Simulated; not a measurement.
# N2 on Ru (Ruthenium) (111), part 2 of 4

Aim: for Ru (Ruthenium), prepare the clean (111) slab, then compare the adsorption sites of N2.

DFT RPBE, scalar-relativistic, plane waves, PAW. Earlier steps stand in the parts before.

### Step 4. N2 at the top (Ru) site

input.yaml

```yaml
crystal:
  lattice:
    - [4.734202282, 0.0, 0.0]
    - [-2.367101141, 4.5277031494, 0.0]
    - [0.0, 0.0, 26.6145186781]
  atoms:
    - { symbol: Ru, position: [0.2347241705, 0.1361150076, 0.3193745527] }
    - { symbol: Ru, position: [0.1286138387, 0.5905610107, 0.3438518644] }
    - { symbol: Ru, position: [0.6891701735, 0.0450070137, 0.368329176] }
    - { symbol: Ru, position: [0.5830598417, 0.4994530168, 0.3928064877] }
    - { symbol: Ru, position: [0.1436161766, 0.9538990198, 0.4172837993] }
    - { symbol: Ru, position: [0.0380067725, 0.4073790641, 0.4406965301] }
    - { symbol: Ru, position: [0.5929520759, 0.8605784856, 0.4650191035] }
    - { symbol: Ru, position: [0.4962899285, 0.3191512342, 0.4910825372] }
    - { symbol: Ru, position: [0.0565090883, 0.7683383913, 0.5150821689] }
    - { symbol: Ru, position: [0.9460088704, 0.2223612383, 0.5360034289] }
    - { symbol: Ru, position: [0.5121331296, 0.6819045825, 0.5569924754] }
    - { symbol: "N", position: [0.5121331296, 0.6819045825, 0.6464173502] }
    - { symbol: "N", position: [0.5121331296, 0.6819045825, 0.6877481747] }
basis:
  ecutwfc: 420
kpoints:
  mp_grid: { grid: [7, 7, 1] }
hamiltonian:
  xc: rpbe
scf:
  occupations: { method: gaussian, width: 0.1 }
output:
  forces: true
  eigenvalues: true
  write_density: true
  write_potential: true
  elf: true
  volumetric_format: npy
relax:
  adjacent_minimum: "off"
  f_tol: 0.03
  max_steps: 70
  constraints: [{ sites: [0, 1, 2, 3, 4] }]
efield:
  axis: 3
  dipole_correction: true
```

On the command line:

```bash
dft run input.yaml --threads 2 --pin off --max-ram 5120MiB --backend cpu --events-out ev --progress --plain --runs-dir out
```

Output:

```text
Warning: RAYON_NUM_THREADS=2 ignored (pool sized by the plan → 2); use --threads N
Engine: dft, x86_64-unknown-linux-gnu
Pseudopotentials: kind: paw
Pseudopotential: Ru, paw, valence charge 16, recommended cutoff 420 eV (normal), Ru.paw
Pseudopotential: N, paw, valence charge 5, recommended cutoff 420 eV (normal), N.paw
Functional definition: RPBE
  parameter kappa = 0.804
  parameter beta = 0.06672455060314922
  exchange = rpbe_x(kappa = kappa, mu = beta*pi^2/3)
  correlation = pbe_c(beta = beta)
Crystal: 13 atoms, lattice volume = 570.484 Å³
Basis set: ecut = 420 eV, 11157 PW (Γ), exchange–correlation on 64×72×360 points (8 copies of the dense FFT grid, shifted against one another)
Bands: 112, of which v1, the nominal top of the filled ones, is band 93 counted from 1 (92 counted from 0)
Symmetry: 1 space group operations
Space group: P1 (ITA 1), of the structure as read, at distance tolerance 8.3e-5 Å
k-points: 25 of 49 (time reversal used)
Non-local potential: Ru, projectors of the file, l = 0: 3, l = 1: 2, l = 2: 2, l = 3: 1
Non-local potential: N, projectors of the file, l = 0: 2, l = 1: 2, l = 2: 1
PAW form: soft (Blöchl's): semilocal exchange-correlation on the pseudo side does not see the compensation charge
PAW frozen core: Ru, regenerated for the run's functional, and the local potential with it (the file was generated under x = pbe(κ = 0.804, μ = 0.2195149727645171), c = pbe(β = 0.06672455060314922))
PAW frozen core: N, regenerated for the run's functional, and the local potential with it (the file was generated under x = pbe(κ = 0.804, μ = 0.2195149727645171), c = pbe(β = 0.06672455060314922))
PAW one-centre angular grid: Ru, 590 points (default); XC on 64 Gauss nodes
PAW one-centre angular grid: N, 110 points (default); XC on 64 Gauss nodes
Initial density: superposition of atomic densities (neutral atoms: chi_scale 0, normalization atom), corrected by the library's trained network
Initial wavefunctions: pseudopotential atomic-orbital guess
Functional: x = rpbe, c = pbe(β = 0.06672455060314922)
SCF iter   1: F=—  HF=-65509.470863 eV  |F-HF|=—  |Δ(HF+E_count)|=         —  Δρ=9.67e-3  dr2=4.13e0  ethr=1.77e-3  p=-0.227 e·Å  D=-7.19e-2 V/Å  ΔV_dip=1.91 eV  dr2_dipole=1.67e0  V_vac-E_F(+/−)=5.99/4.08 eV  ⟨swp⟩=8.1  Hψ=12036  notcnv=0
efield: sawtooth ramp at fractional position 0.9536 (placed from the atoms, in the widest stretch of the axis that holds none; the zero of the levels goes with the place), width 0.1000; the density the first Hamiltonian is built on has a dipole p = -0.227 e·Å; the dipole correction subtracts the counter field D = -7.19e-2 V/Å, which shifts the + side's vacuum level by +1.91 eV against the − side's; the planar-averaged density in the ramp window peaks in size at 2.0e-5 e/Å³
preconditioner: auto → LDOS  [metal: Δε(μ)=0.003 eV  Ē_g=4.857 eV  σ=0.100 eV  W_gap=0.02  n_scr=108 (ndim 8)  ℏωp=15.4 eV  f_vac=0.617  D(μ)=15.32/eV (n_scr^D=100)  β→1.0]
SCF iter   2: F=—  HF=-65509.240899 eV  |F-HF|=—  |Δ(HF+E_count)|=   2.30e-1  Δρ=5.04e-3  dr2=3.37e-1  ethr=1.77e-3  p=-0.016 e·Å  D=-5.08e-3 V/Å  ΔV_dip=0.14 eV  dr2_dipole=1.01e-1  V_vac-E_F(+/−)=4.31/4.17 eV  ⟨swp⟩=2.0  Hψ=4707  notcnv=0  defer=181
SCF iter   3: F=—  HF=-65509.233750 eV  |F-HF|=—  |Δ(HF+E_count)|=   7.15e-3  Δρ=2.09e-3  dr2=5.40e-2  ethr=1.81e-4  p=-0.039 e·Å  D=-1.23e-2 V/Å  ΔV_dip=0.33 eV  dr2_dipole=1.57e-3  V_vac-E_F(+/−)=4.52/4.19 eV  ⟨swp⟩=2.0  Hψ=4693  notcnv=0  defer=145
SCF iter   4: F=—  HF=-65509.226434 eV  |F-HF|=—  |Δ(HF+E_count)|=   7.32e-3  Δρ=5.64e-4  dr2=3.47e-3  ethr=2.90e-5  p=-0.026 e·Å  D=-8.14e-3 V/Å  ΔV_dip=0.22 eV  dr2_dipole=1.05e-5  V_vac-E_F(+/−)=4.40/4.18 eV  ⟨swp⟩=2.0  Hψ=4215  notcnv=0  defer=152
SCF iter   5: F=—  HF=-65509.226278 eV  |F-HF|=—  |Δ(HF+E_count)|=   1.56e-4  Δρ=3.83e-4  dr2=1.77e-3  ethr=1.87e-6  p=-0.023 e·Å  D=-7.25e-3 V/Å  ΔV_dip=0.19 eV  dr2_dipole=9.15e-5  V_vac-E_F(+/−)=4.37/4.18 eV  ⟨swp⟩=3.5  Hψ=5591  notcnv=0  defer=157
SCF iter   6: F=—  HF=-65509.226146 eV  |F-HF|=—  |Δ(HF+E_count)|=   1.32e-4  Δρ=1.20e-4  dr2=2.05e-4  ethr=9.53e-7  p=-0.022 e·Å  D=-6.88e-3 V/Å  ΔV_dip=0.18 eV  dr2_dipole=2.12e-5  V_vac-E_F(+/−)=4.36/4.18 eV  ⟨swp⟩=2.4  Hψ=3454  notcnv=0  defer=158
SCF iter   7: F=-65509.226176 eV  HF=-65509.226176 eV  |F-HF|=3.39e-7  |Δ(HF+E_count)|=   2.97e-5  Δρ=4.07e-5  dr2=1.35e-5  ethr=1.21e-8  p=-0.022 e·Å  D=-6.84e-3 V/Å  ΔV_dip=0.18 eV  dr2_dipole=5.16e-8  V_vac-E_F(+/−)=4.36/4.18 eV  ⟨swp⟩=22.1  Hψ=30115  notcnv=0
SCF 1 converged in 7 iterations: F = -65509.226176 eV  dr2 = 1.35e-5
relax step   1: F+E_penalty+E_count = -65509.22617631 eV  Δ(F+E_penalty+E_count) = +0.000e0 eV  max|allowed force component| = 2.646e0 eV/Å  Δτ_max = 0.0000 Å  (7 SCF iters, dr2 threshold 2.25e-5 eV, accepted)
[... from here on, the SCF cycles and remarks between the steps are left out ...]
relax step   2: F+E_penalty+E_count = -65509.39663178 eV  Δ(F+E_penalty+E_count) = -1.705e-1 eV  max|allowed force component| = 1.309e0 eV/Å  Δτ_max = 0.1408 Å  (6 SCF iters, dr2 threshold 1.00e-4 eV, accepted)
relax step   3: F+E_penalty+E_count = -65509.44724699 eV  Δ(F+E_penalty+E_count) = -5.062e-2 eV  max|allowed force component| = 1.370e0 eV/Å  Δτ_max = 0.1957 Å  (7 SCF iters, dr2 threshold 1.00e-4 eV, accepted)
relax step   4: F+E_penalty+E_count = -65509.43876797 eV  Δ(F+E_penalty+E_count) = +8.479e-3 eV  max|allowed force component| = 8.287e-1 eV/Å  Δτ_max = 0.2000 Å  (6 SCF iters, dr2 threshold 1.00e-4 eV, rejected (line search))
relax step   5: F+E_penalty+E_count = -65509.50511252 eV  Δ(F+E_penalty+E_count) = -5.787e-2 eV  max|allowed force component| = 6.564e-2 eV/Å  Δτ_max = 0.0755 Å  (9 SCF iters, accepted)
relax step   6: F+E_penalty+E_count = -65509.50571963 eV  Δ(F+E_penalty+E_count) = -6.071e-4 eV  max|allowed force component| = 5.139e-2 eV/Å  Δτ_max = 0.0238 Å  (7 SCF iters, accepted)
relax step   7: F+E_penalty+E_count = -65509.50635871 eV  Δ(F+E_penalty+E_count) = -6.391e-4 eV  max|allowed force component| = 1.566e-2 eV/Å  Δτ_max = 0.0404 Å  (6 SCF iters, accepted)
relax step   8: F+E_penalty+E_count = -65509.50715412 eV  Δ(F+E_penalty+E_count) = -7.954e-4 eV  max|allowed force component| = 1.189e-1 eV/Å  Δτ_max = 0.1140 Å  (9 SCF iters, accepted)
relax step   9: F+E_penalty+E_count = -65509.50766805 eV  Δ(F+E_penalty+E_count) = -5.139e-4 eV  max|allowed force component| = 1.833e-1 eV/Å  Δτ_max = 0.0983 Å  (5 SCF iters, dr2 threshold 1.31e-6 eV, accepted)
relax step  10: F+E_penalty+E_count = -65509.50814147 eV  Δ(F+E_penalty+E_count) = -4.734e-4 eV  max|allowed force component| = 1.357e-1 eV/Å  Δτ_max = 0.0524 Å  (5 SCF iters, dr2 threshold 3.36e-5 eV, accepted)
relax step  11: F+E_penalty+E_count = -65509.50848297 eV  Δ(F+E_penalty+E_count) = -3.415e-4 eV  max|allowed force component| = 4.961e-2 eV/Å  Δτ_max = 0.0801 Å  (5 SCF iters, dr2 threshold 1.01e-5 eV, accepted)
relax step  12: F+E_penalty+E_count = -65509.50850842 eV  Δ(F+E_penalty+E_count) = -2.546e-5 eV  max|allowed force component| = 1.022e-2 eV/Å  Δτ_max = 0.0132 Å  (6 SCF iters, accepted)
WARN: The output density's exchange-correlation potential varies sharply where the density is thin. Do not read a vacuum level from v_tot or v_xc, or from such a field of the output density. On a cell that repeats whose density bears no net charge and no dipole along the vacuum's axis use v_es (v_loc + v_h of the components); under efield.dipole_correction with no amplitude use v_es + v_field, which holds any external_charges[].barrier, or the levels of the report's work_function block, which leave it out; under a non-zero efield.amplitude the vacuum is tilted and has no level; on a cell that repeats and bears such a dipole with no correction it is tilted too, and efield.dipole_correction with no amplitude gives each side of its ramp a level where efield: is served; in a cell that repeats whose density bears a net charge (total_charge, or a fill off its count) it is curved and has none; of a slab under crystal.periodic whose density bears no net charge use v_es, which has a level on each side, short of where the two are joined; of another it falls or rises all the way out and has none; of a slab beside external_charges read slab_vacuum_level instead, which it has where they leave it neutral. The grid or the basis barely resolves most such structure, and the values can differ between equally converged runs; as a rule a tighter scf.convergence.dr2_threshold does not remove it. Where the density itself ripples (under the LDA too) a higher basis.ecutwfc lessens it. The files hold the spikes' plane waves up to the density's cutoff. Files: v_tot_of_output_density and the like, and their columns of v_z.tsv (output.write_potential); v_xc_of_output_density and the like, and their columns of v_comp_z.tsv (output.write_potential_components). Measured: with its Gaussian average of σ = 0.25 Å subtracted twice, the exchange-correlation potential is over 0.1 eV at 1283 of the grid points where the equally averaged density (valence and model cores) is under 1e-3 e/Å³, and 3.93 eV at the most among them, at an averaged density of 5.4e-4 e/Å³. The input density's (outcome.potential() and, of a run that writes arrays, v_tot and v_xc) is over 0.1 eV, so measured, at 1284 points of its own thin density, 3.94 eV at the most. See output.write_potential in the manual, Limitations
SCF converged after 6 iterations
Free energy (F): -65509.508508 eV
Harris-Foulkes:  -65509.508508 eV  (|F-HF|=3.93e-8)
Internal energy: -65509.434867 eV  (E = F + TS)
E sigma→0 (E₀):  -65509.471688 eV
Entropy (-TS):   -0.073642 eV (-5.665 meV/atom)
Fermi energy:    3.076309 eV
Dipole field:    D = -0.038490 V/Å  (p = -0.121346 e·Å, saw-weighted, corrected)
Work function:   Φ+ = 5.2386 eV   Φ− = 4.2142 eV
Levels:          The Fermi level and band energies are counted from a zero that moves with the ramp; work functions are not
--- Per-component energies (eV) ---
  E_band       = -4201.557285
  E_kinetic    = 5891.544872
  E_local      = -331182.518715  (includes V_loc(G=0)·N_el)
  E_nonlocal   = 3866.551756
  E_hartree    = 161232.108098
  E_xc         = -2200.643688
  E_vxc        = -2758.110488  (∫ρ·V_xc dr)
  E_paw        = -38406.996462  (= ΣΔE_a)
  E_vpaw       = -2473.457296  (= ΣTr[D̂ρ^β])
  E_aug_tail   = -0.001744  (compensation charges beyond the density's cutoff)
  E_efield     = 0.002335  (sawtooth field / dipole correction)
  E_vefield    = -9.793469  (∫n·V_field dr)
  E_ewald      = 135291.657430
  E_core_change = -1.138749  (= ΣΔE_core)
  E_smearing   = -0.073642  (= −TS)
  E_closure    = 0.000000  (closes the sum)
  Σ components = -65509.508508   (vs F -65509.508508, Δ=0.00e0)
--- Forces (eV/Å), atoms counted from 1 ---
  atom   1  Ru     0.16909352    -0.06044776     1.59464360
  atom   2  Ru    -0.15036495     0.02758370     0.40098718
  atom   3  Ru     0.09397196     0.24452021    -0.61046645
  atom   4  Ru     0.16239472    -0.30980741    -0.84045361
  atom   5  Ru    -0.27330237     0.09825541    -0.53719978
  atom   6  Ru     0.00039567     0.00057458     0.00160069
  atom   7  Ru     0.00132904     0.00094757    -0.00177613
  atom   8  Ru     0.00055036    -0.00019440    -0.00032424
  atom   9  Ru    -0.00220495     0.00033848    -0.00297633
  atom  10  Ru    -0.00093648    -0.00209153    -0.00291309
  atom  11  Ru    -0.00113013    -0.00022793     0.00091152
  atom  12  N     -0.00007855     0.00135230     0.00822380
  atom  13  N      0.00026860    -0.00084561    -0.01022182
  max |Σ_I F_I| component: 4.24e-5 eV/Å
--- Band table (eV; the first three rows and the last of 25) ---
  k-point 0: bands = ["-70.0358", "-69.9295", "-69.9175", "-69.8839", "-69.8502", "-69.7286", "-69.6959", "-69.5345", "-69.4959", "-69.4432", "-69.1942", "-40.4242", "-40.3601", "-40.3403", "-40.2247", "-40.1605", "-40.1057", "-40.0865", "-40.0362", "-40.0101", "-39.9478", "-39.8405", "-39.7907", "-39.7844", "-39.7631", "-39.7170", "-39.6522", "-39.6500", "-39.6152", "-39.6035", "-39.5677", "-39.5562", "-39.5261", "-39.5044", "-39.4954", "-39.4636", "-39.4018", "-39.3388", "-39.3276", "-39.2728", "-39.2167", "-39.1734", "-39.1176", "-39.0782", "-20.0475", "-7.4141", "-4.0175", "-3.7505", "-3.7085", "-3.1735", "-2.4323", "-2.3280", "-2.2778", "-2.2530", "-1.5658", "-1.5049", "-1.4729", "-1.3246", "-1.1845", "-1.0848", "-0.9184", "-0.8933", "-0.7431", "-0.7083", "-0.3860", "-0.1913", "0.0893", "0.2395", "0.3565", "0.4650", "0.5752", "0.5951", "0.7474", "0.7779", "1.0011", "1.0248", "1.0396", "1.1871", "1.2073", "1.4128", "1.4973", "1.5710", "1.6434", "1.7278", "1.8976", "1.9337", "2.0132", "2.2086", "2.2665", "2.3658", "2.5859", "2.7072", "2.8985", "3.0619", "3.1768", "3.3716", "3.5040", "3.5986", "3.7341", "3.9016", "3.9356", "4.1826", "4.2213", "4.2273", "4.3131", "4.5175", "4.7551", "5.3696", "5.7876", "6.1977", "6.3923", "7.1680"]
[... 3 lines left out ...]
--- Relaxed structure (12 steps of the walk, 11 accepted, 0 SCFs on fresh bases) ---
  F+E_penalty+E_count = -65509.50850842 eV   max|allowed force component| = 1.022e-2 eV/Å
  atoms:
    - { symbol: Ru, position: [0.2347241705, 0.1361150076, 0.3193745527] }
    - { symbol: Ru, position: [0.1286138387, 0.5905610107, 0.34385186440000004] }
    - { symbol: Ru, position: [0.6891701735, 0.0450070137, 0.36832917600000004] }
    - { symbol: Ru, position: [0.5830598417000001, 0.4994530168, 0.39280648770000004] }
    - { symbol: Ru, position: [0.14361617659999998, 0.9538990197999999, 0.41728379930000004] }
    - { symbol: Ru, position: [0.038165193441660056, 0.4065886081240213, 0.44121974319478874] }
    - { symbol: Ru, position: [0.5916712183574611, 0.8607916890863795, 0.46492890988398977] }
    - { symbol: Ru, position: [0.4957932749248448, 0.32161018301584404, 0.49020906943626896] }
    - { symbol: Ru, position: [0.05754204435162397, 0.7728691095596603, 0.5142042997795382] }
    - { symbol: Ru, position: [0.9454195460039767, 0.2264791795815589, 0.5358494560897452] }
    - { symbol: Ru, position: [0.5126083459531384, 0.6819357775349288, 0.5591189998814681] }
    - { symbol: N, position: [0.48343908748388587, 0.7314740456851971, 0.6333078094297149] }
    - { symbol: N, position: [0.4689276683049285, 0.7526083102464389, 0.6752301087835683] }
```

Run time: 46 min. Hardware: 2 threads of AMD EPYC (Zen 3), shared host; peak memory 1.7 GiB.

Relaxation path:

| step | E - E(step 1) (eV/cell) | largest force component (eV/Å) |
| --- | --- | --- |
| 1 | 0.0000 | 2.6460 |
| 2 | -0.1705 | 1.3086 |
| 3 | -0.2211 | 1.3701 |
| 4 | -0.2126 | 0.8287 |
| 5 | -0.2789 | 0.0656 |
| 6 | -0.2795 | 0.0514 |
| 7 | -0.2802 | 0.0157 |
| 8 | -0.2810 | 0.1189 |
| 9 | -0.2815 | 0.1833 |
| 10 | -0.2820 | 0.1357 |
| 11 | -0.2823 | 0.0496 |
| 12 | -0.2823 | 0.0102 |

Step 1 is the start. Step 4 was tried and not accepted.

Read from this run: work function 5.24 eV (top face), 4.21 eV (bottom face); dipole along +c -0.121 e·Å per cell.

Density in a lattice plane of the grid's cell (edges 5.11 and 26.61 Å, at 0.483 of the third edge), which holds Ru and N.

Ten even steps from ' ' (0.00 e/Å³) to '@' (9.05 e/Å³):
```
            
            
            
            
            
            
        ::::
            
      ..@@..
  ::@@      
          ==
    ::**    
            
            
            
            
            
            
            
            
```
Columns run along the first of these edges and rows up along the second, over one cell in 6 and 20 even steps from the bottom left corner. Atoms in the plane (fractional): Ru at (0.32, 0.49), Ru at (0.68, 0.56), N at (0.73, 0.63), N at (0.75, 0.68).

ELF in the same plane.

Values, 12 rows by 6 columns:
```
0.00 0.00 0.00 0.00 0.00 0.00
0.00 0.00 0.00 0.00 0.00 0.00
0.05 0.00 0.00 0.04 0.18 0.20
0.40 0.01 0.01 0.27 0.67 0.60
0.14 0.07 0.13 0.25 0.55 0.22
0.27 0.45 0.52 0.28 0.31 0.24
0.30 0.24 0.29 0.47 0.26 0.24
0.28 0.30 0.27 0.28 0.25 0.29
0.06 0.05 0.04 0.03 0.03 0.05
0.00 0.00 0.00 0.00 0.00 0.00
0.00 0.00 0.00 0.00 0.00 0.00
0.00 0.00 0.00 0.00 0.00 0.00
```
Columns run along the first of these edges and rows up along the second, over one cell in 6 and 12 even steps from the bottom left corner. Atoms in the plane (fractional): Ru at (0.32, 0.49), Ru at (0.68, 0.56), N at (0.73, 0.63), N at (0.75, 0.68).

Both are smooth fields of the valence electrons: close to the nuclei they are not physical.

Outside the cores ELF peaks at 0.95 beside N, off the lines to its neighbours, 0.7 Å from N; 0.91 in the shell around N, 0.6 Å from N; 0.84 outside the outer layer, 0.6 Å from N.

(Part 2 of 4 ends here.)
